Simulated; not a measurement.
# SiGeH6 (singlet): correlated methods under varied settings at distance Ge1–H5 along a hydrogen transfer = 1.427 Å

Aim: run SiGeH6 (singlet) at one geometry under a spread of methods and options, and see what each costs and gives.

Program: an electronic-structure code, Gaussian basis. Level of theory: the settings change from run to run. These are calculated values, not measurements.

8 further runs of the same task are left out: 6 that didn't finish, 2 set aside as unsound or not needed.

## (1) The system

The geometry derives from fragments relaxed apart (PBE0/def2-TZVP) and kept rigid, so it is no stationary point. A hydrogen atom is moved between rigid fragments. No spin-orbit coupling is included. The filled d shell of Ge may be among the frozen orbitals whatever the setting's name suggests; the logs give the count.

8 atoms, charge 0, spin multiplicity 1.

Atoms are counted from 1 here; the program's logs count them from 0.

Bond lengths: Ge1–H2 1.534 Å, Ge1–H3 1.534 Å, Ge1–H4 1.534 Å, Ge1–H5 1.427 Å, Si6–H7 1.526 Å, Si6–H8 1.526 Å. Angles: H2–Ge1–H3 109.5°, H2–Ge1–H4 109.5°, H2–Ge1–H5 109.5°, H3–Ge1–H4 109.5°, H3–Ge1–H5 109.5°, H4–Ge1–H5 109.5°, H7–Si6–H8 91.2°.

## (2) CCSD on RHF/cc-pVDZ

in.yaml reads:

```yaml
crystal:
  periodic: [false, false, false]
  atoms:
    - {symbol: Ge, position_ang: [-1.094241, 0.016507, 0.000000]}
    - {symbol: H, position_ang: [-1.605691, 1.463106, 0.000001]}
    - {symbol: H, position_ang: [-1.605691, -0.706793, 1.252791]}
    - {symbol: H, position_ang: [-1.605691, -0.706793, -1.252792]}
    - {symbol: H, position_ang: [0.332759, 0.016507, 0.000000]}
    - {symbol: Si, position_ang: [2.749759, 0.016507, 0.000000]}
    - {symbol: H, position_ang: [3.361939, -0.857778, 1.090012]}
    - {symbol: H, position_ang: [3.361939, -0.857777, -1.090013]}
basis:
  gaussian: {orbitals: cc-pVDZ}
magnetization: {spin_polarized: false}
correlation: {method: ccsd, electrons: outside_noble_gas}
scf: {lower_state_search: off}
```

Run with:

```console
$ dft run in.yaml --threads 1 --pin off --events-out ev --progress --plain --max-ram 2393MiB
```

The program printed:

```text
Functional definition: HF
  name "HF"
  cite "Fock, Z. Phys. 61, 126 (1930) doi:10.1007/BF01340294"
  parent pbe
  exchange = exact_x
  correlation = 0
these checks for a lower state are left out or cut short: stability, starts, cluster_reference, orbital_swaps, neighbouring_geometries, increment
768 factors; integrals over basis functions are off by at most 1.2e-3 eV
mean field evaluation 1: about -64426.1045 eV, gradient 1.2e1 eV
mean field evaluation 2: about -64426.1084 eV, gradient 1.2e1 eV
mean field evaluation 4: about -64426.9780 eV, gradient 6.8e-1 eV
mean field evaluation 8: about -64426.9806 eV, gradient 4.9e-4 eV
mean field -64426.98058996 eV, -2367.6478665052 hartree, gradient 1.1e-6 eV, S^2 0.000000; 0 other end points of the search recorded, 0 dependent functions left out
19 core orbitals not correlated: weight in the atoms' cores, before any rotation towards them, 0.999 or more for the frozen orbitals, at most 0.001 for the correlated occupied ones
reference -64426.98058996 eV, -2367.6478665052 hartree; 7, 7 occupied and 49, 49 virtual orbitals, 768 factors
second order -5.58264235 eV of doubles, -0.00000000 eV of singles
cycle   1  -6.69161029 eV  change    -1.1e0 eV  update   8.2e-2
cycle   2  -7.11701862 eV  change   -4.3e-1 eV  update   3.1e-2
cycle   3  -7.13041623 eV  change   -1.3e-2 eV  update   9.3e-3
cycle   4  -7.12985666 eV  change    5.6e-4 eV  update   3.5e-3
cycle   5  -7.12993885 eV  change   -8.2e-5 eV  update   1.5e-3
cycle   6  -7.12981222 eV  change    1.3e-4 eV  update   6.8e-4
cycle   7  -7.12986948 eV  change   -5.7e-5 eV  update   3.7e-4
cycle   8  -7.13000043 eV  change   -1.3e-4 eV  update   2.0e-4
cycle   9  -7.12996771 eV  change    3.3e-5 eV  update   1.1e-4
cycle  10  -7.12993073 eV  change    3.7e-5 eV  update   4.5e-5
cycle  11  -7.12993325 eV  change   -2.5e-6 eV  update   1.8e-5
cycle  12  -7.12993422 eV  change   -9.7e-7 eV  update   5.9e-6
Total energy: -64434.11052418 eV, -2367.9098867549 hartree
Checks for a lower state left out: stability, starts, cluster_reference, orbital_swaps, neighbouring_geometries, increment
```

It took 1.5 s on 1 thread of Intel Xeon Platinum 8375C at 2.90GHz, shared host.

From the report: correlation -7.1299 eV; T1 0.012; largest double amplitude 0.09.

## (3) HF/cc-pVDZ

in.yaml: that of step 2 with these lines changed.

```diff
@@ -14,3 +14,3 @@
 magnetization: {spin_polarized: false}
-correlation: {method: ccsd, electrons: outside_noble_gas}
-scf: {lower_state_search: off}
+hamiltonian: {xc: hf}
+output: {orbitals: {seedname: orbitals}}
```

The command is unchanged.

The program printed:

```text
Functional definition: HF
  name "HF"
  cite "Fock, Z. Phys. 61, 126 (1930) doi:10.1007/BF01340294"
  parent pbe
  exchange = exact_x
  correlation = 0
768 factors; integrals over basis functions are off by at most 1.2e-3 eV
mean field evaluation 1: about -64426.1045 eV, gradient 1.2e1 eV
mean field evaluation 2: about -64426.1084 eV, gradient 1.2e1 eV
mean field evaluation 4: about -64426.9780 eV, gradient 6.8e-1 eV
mean field evaluation 8: about -64426.9806 eV, gradient 4.9e-4 eV
mean field -64426.98058996 eV, -2367.6478665052 hartree, gradient 2.5e-5 eV, S^2 0.000000; 0 other end points of the search recorded, 0 dependent functions left out
reference -64426.98058996 eV, -2367.6478665052 hartree; 26, 26 occupied and 49, 49 virtual orbitals, 768 factors
Total energy: -64426.98058996 eV, -2367.6478665052 hartree
```

Wall time 1.3 s (1 thread of Intel Xeon Platinum 8375C at 2.90GHz, shared host).

## (4) CCSD(T) on UHF/cc-pVDZ

in.yaml: that of step 3 with these lines changed.

```diff
@@ -12,5 +12,5 @@
 basis:
-  gaussian: {orbitals: cc-pVDZ}
-magnetization: {spin_polarized: false}
-hamiltonian: {xc: hf}
-output: {orbitals: {seedname: orbitals}}
+  gaussian: {orbitals: cc-pVDZ, fitting: {mean_field: def2-universal-jkfit}}
+magnetization: {spin_polarized: true, initial_magnetization: 0}
+correlation: {method: ccsd_t, electrons: outside_noble_gas, diis_vectors: 12}
+output: {forces: true}
```

The command is unchanged.

The program printed:

```text
Functional definition: HF
  name "HF"
  cite "Fock, Z. Phys. 61, 126 (1930) doi:10.1007/BF01340294"
  parent pbe
  exchange = exact_x
  correlation = 0
502 factors; integrals over basis functions are off by at most 3.8e-1 eV
mean field evaluation 1: about -64426.1090 eV, gradient 8.4e0 eV
mean field evaluation 2: about -64426.9033 eV, gradient 2.3e0 eV
mean field evaluation 4: about -64426.9801 eV, gradient 1.1e-1 eV
mean field evaluation 8: about -64427.0212 eV, gradient 3.8e-1 eV
mean field evaluation 16: about -64426.9801 eV, gradient 1.1e-1 eV
mean field evaluation 32: about -64425.5353 eV, gradient 2.6e0 eV
mean field evaluation 64: about -64425.8041 eV, gradient 1.8e0 eV
mean field evaluation 96: about -64423.3161 eV, gradient 8.9e0 eV
mean field -64427.03534655 eV, -2367.6498787727 hartree, gradient 5.8e-6 eV, S^2 0.311392; 5 other end points of the search recorded, 0 dependent functions left out
determinant -64427.03534655 eV, -2367.6498787727 hartree, with singles and doubles -64434.08294392 eV, -2367.9088731989 hartree
determinant -64425.50075127 eV, -2367.5934834362 hartree, with singles and doubles -64432.40581179 eV, -2367.8472397300 hartree
determinant -64426.98044551 eV, -2367.6478611966 hartree, with singles and doubles -64434.10492563 eV, -2367.9096810120 hartree
determinant -64427.03534655 eV, -2367.6498787727 hartree, with singles and doubles -64434.09707959 eV, -2367.9093926753 hartree
determinant -64426.98044551 eV, -2367.6478611966 hartree, with singles and doubles -64434.10489140 eV, -2367.9096797541 hartree
19 core orbitals not correlated: weight in the atoms' cores, before any rotation towards them, 0.999 or more for the frozen orbitals, at most 0.001 for the correlated occupied ones
reference -64426.98044551 eV, -2367.6478611966 hartree; 7, 7 occupied and 49, 49 virtual orbitals, 502 factors
second order -5.56521497 eV of doubles, -0.00000000 eV of singles
cycle   1  -7.12443478 eV  change    1.1e-5 eV  update   3.0e-6
cycle   2  -7.12442813 eV  change    6.7e-6 eV  update   1.7e-6
perturbative correction -0.14024744 eV, -0.0051539983 hartree
the calculation of the forces begins
Total energy: -64434.24512108 eV, -2367.9148330996 hartree
Atom 0 at    -1.094241     0.016507     0.000000 Å, force    -2.646641    -0.046614     0.000000 eV/Å
Atom 1 at    -1.605691     1.463106     0.000001 Å, force    -0.032611     0.146035     0.000000 eV/Å
Atom 2 at    -1.605691    -0.706793     1.252791 Å, force    -0.085608    -0.085498     0.135661 eV/Å
Atom 3 at    -1.605691    -0.706793    -1.252792 Å, force    -0.085608    -0.085498    -0.135661 eV/Å
Atom 4 at     0.332759     0.016507     0.000000 Å, force     2.445128    -0.094711     0.000000 eV/Å
Atom 5 at     2.749759     0.016507     0.000000 Å, force     0.639664     0.550635     0.000000 eV/Å
Atom 6 at     3.361939    -0.857778     1.090012 Å, force    -0.117162    -0.192174     0.166045 eV/Å
Atom 7 at     3.361939    -0.857777    -1.090013 Å, force    -0.117162    -0.192174    -0.166045 eV/Å
Dipole moment:    -0.084636    -0.009254    -0.000000 e Å
```

It took 22 s on 1 thread of Intel Xeon Platinum 8375C at 2.90GHz, shared host; peak memory 0.29 GiB.

From the report: ⟨S²⟩ of the determinant 0.000 (pure singlet: 0.00); correlation -7.2647 eV; T1 0.012; largest double amplitude 0.09.

## (5) BCCD(T)/cc-pVDZ

in.yaml: that of step 4 with these lines changed.

```diff
@@ -12,5 +12,7 @@
 basis:
-  gaussian: {orbitals: cc-pVDZ, fitting: {mean_field: def2-universal-jkfit}}
-magnetization: {spin_polarized: true, initial_magnetization: 0}
-correlation: {method: ccsd_t, electrons: outside_noble_gas, diis_vectors: 12}
+  gaussian: {orbitals: cc-pVDZ, point_charges: [{charge: 0.50, position_ang: [7.131, 0.676, 0.587]}]}
+magnetization: {spin_polarized: false}
+hamiltonian: {xc: {name: B3LYP}}
+correlation: {method: bccd_t, electrons: outside_noble_gas}
+accuracy: high
 output: {forces: true}
```

Launched as before.

The program printed:

```text
Functional definition: B3LYP
  name "B3LYP"
  cite "Stephens, Devlin, Chabalowski & Frisch, J. Phys. Chem. 98, 11623 (1994) doi:10.1021/j100096a001"
  cite "Becke, Phys. Rev. A 38, 3098 (1988) doi:10.1103/PhysRevA.38.3098"
  cite "Lee, Yang & Parr, Phys. Rev. B 37, 785 (1988) doi:10.1103/PhysRevB.37.785"
  cite "Vosko, Wilk & Nusair, Can. J. Phys. 58, 1200 (1980) doi:10.1139/p80-159"
  parameter a0 = 0.2
  parameter ax = 0.72
  parameter ac = 0.81
  exchange = (1 - a0 - ax)*slater_x + ax*b88_x + a0*exact_x
  correlation = (1 - ac)*vwn_rpa_c + ac*lyp_c
1684 factors; integrals over basis functions are off by at most 4.4e-9 eV
mean field evaluation 1: about -64491.0604 eV, gradient 1.2e1 eV
mean field evaluation 2: about -64491.1319 eV, gradient 1.2e1 eV
mean field evaluation 4: about -64491.6893 eV, gradient 1.0e0 eV
mean field evaluation 8: about -64491.6956 eV, gradient 9.7e-3 eV
mean field evaluation 16: about -64491.6956 eV, gradient 1.4e-6 eV
mean field -64491.69555519 eV, -2370.0260976118 hartree, gradient 5.3e-8 eV, S^2 0.000000; 0 other end points of the search recorded, 0 dependent functions left out
19 core orbitals not correlated: weight in the atoms' cores, before any rotation towards them, 0.999 or more for the frozen orbitals, at most 0.001 for the correlated occupied ones
reference -64426.38510508 eV, -2367.6259828395 hartree; 7, 7 occupied and 49, 49 virtual orbitals, 1684 factors
second order -5.82602050 eV of doubles, -0.26676508 eV of singles
cycle   1  -7.09255133 eV  change    -1.0e0 eV  update   7.5e-2
cycle   2  -7.45323428 eV  change   -3.6e-1 eV  update   2.8e-2
cycle   3  -7.48236765 eV  change   -2.9e-2 eV  update   9.3e-3
cycle   4  -7.48258120 eV  change   -2.1e-4 eV  update   4.7e-3
cycle   5  -7.48209279 eV  change    4.9e-4 eV  update   1.7e-3
cycle   6  -7.48198942 eV  change    1.0e-4 eV  update   7.0e-4
cycle   7  -7.48203803 eV  change   -4.9e-5 eV  update   3.0e-4
cycle   8  -7.48209451 eV  change   -5.6e-5 eV  update   1.4e-4
cycle   9  -7.48208640 eV  change    8.1e-6 eV  update   7.6e-5
cycle  10  -7.48206969 eV  change    1.7e-5 eV  update   3.9e-5
cycle  11  -7.48207437 eV  change   -4.7e-6 eV  update   1.7e-5
cycle  12  -7.48207583 eV  change   -1.5e-6 eV  update   7.2e-6
cycle  13  -7.48207668 eV  change   -8.4e-7 eV  update   2.4e-6
cycle  14  -7.48207590 eV  change    7.8e-7 eV  update   7.8e-7
cycle  15  -7.48207539 eV  change    5.1e-7 eV  update   2.5e-7
cycle  16  -7.48207522 eV  change    1.7e-7 eV  update   1.0e-7
cycle  17  -7.48207517 eV  change    5.6e-8 eV  update   4.6e-8
cycle  18  -7.48207517 eV  change   -5.6e-9 eV  update   2.6e-8
cycle  19  -7.48207546 eV  change   -2.9e-7 eV  update   1.4e-7
cycle  20  -7.48207549 eV  change   -3.2e-8 eV  update   5.1e-8
cycle  21  -7.48207550 eV  change   -8.0e-9 eV  update   1.9e-8
cycle  22  -7.48207550 eV  change    4.0e-9 eV  update   7.0e-9
cycle  23  -7.48207549 eV  change    2.7e-9 eV  update   2.7e-9
cycle  24  -7.48207549 eV  change    1.2e-9 eV  update   1.1e-9
cycle  25  -7.48207549 eV  change   4.5e-10 eV  update  3.9e-10
perturbative correction -0.14630419 eV, -0.0053765799 hartree
the calculation of the forces begins
Total energy: -64434.01348477 eV, -2367.9063206222 hartree
Atom 0 at    -1.094241     0.016507     0.000000 Å, force    -2.810890    -0.052023    -0.005369 eV/Å
Atom 1 at    -1.605691     1.463106     0.000001 Å, force     0.006734     0.144432     0.001008 eV/Å
Atom 2 at    -1.605691    -0.706793     1.252791 Å, force    -0.043632    -0.081468     0.131804 eV/Å
Atom 3 at    -1.605691    -0.706793    -1.252792 Å, force    -0.043808    -0.081110    -0.129154 eV/Å
Atom 4 at     0.332759     0.016507     0.000000 Å, force     2.559889    -0.108738     0.001117 eV/Å
Atom 5 at     2.749759     0.016507     0.000000 Å, force     0.460840     0.630143    -0.036170 eV/Å
Atom 6 at     3.361939    -0.857778     1.090012 Å, force    -0.054579    -0.224569     0.188491 eV/Å
Atom 7 at     3.361939    -0.857777    -1.090013 Å, force    -0.096414    -0.214415    -0.160786 eV/Å
Dipole moment:    -0.234369    -0.019781    -0.016215 e Å
```

It took 29 s on 1 thread of Intel Xeon Platinum 8375C at 2.90GHz, shared host; peak memory 0.52 GiB.

From the report: correlation -7.6284 eV; largest double amplitude 0.09.

## (6) The runs in one table

```tsv
level	correlated	functions	energy (eV)	time
CCSD on RHF/cc-pVDZ	outside noble gas	75	-64434.1105	1.5 s
HF/cc-pVDZ		75	-64426.9806	1.3 s
CCSD(T) on UHF/cc-pVDZ	outside noble gas	75	-64434.2451	22 s
BCCD(T)/cc-pVDZ (beside a point charge, on B3LYP orbitals)	outside noble gas	75	-64434.0135	29 s
```

## (7) Outcome

```
quantity                                                             value
    runs                                                                 4
quickest                                                 HF/cc-pVDZ, 1.3 s
 slowest  BCCD(T)/cc-pVDZ (beside a point charge, on B3LYP orbitals), 29 s
```

**Reading.** Total energies in different bases, with other cores or another treatment of relativity can't be set against each other. BCCD(T)/cc-pVDZ (beside a point charge, on B3LYP orbitals) took 22 times as long as HF/cc-pVDZ; the jobs differ in more than the method.
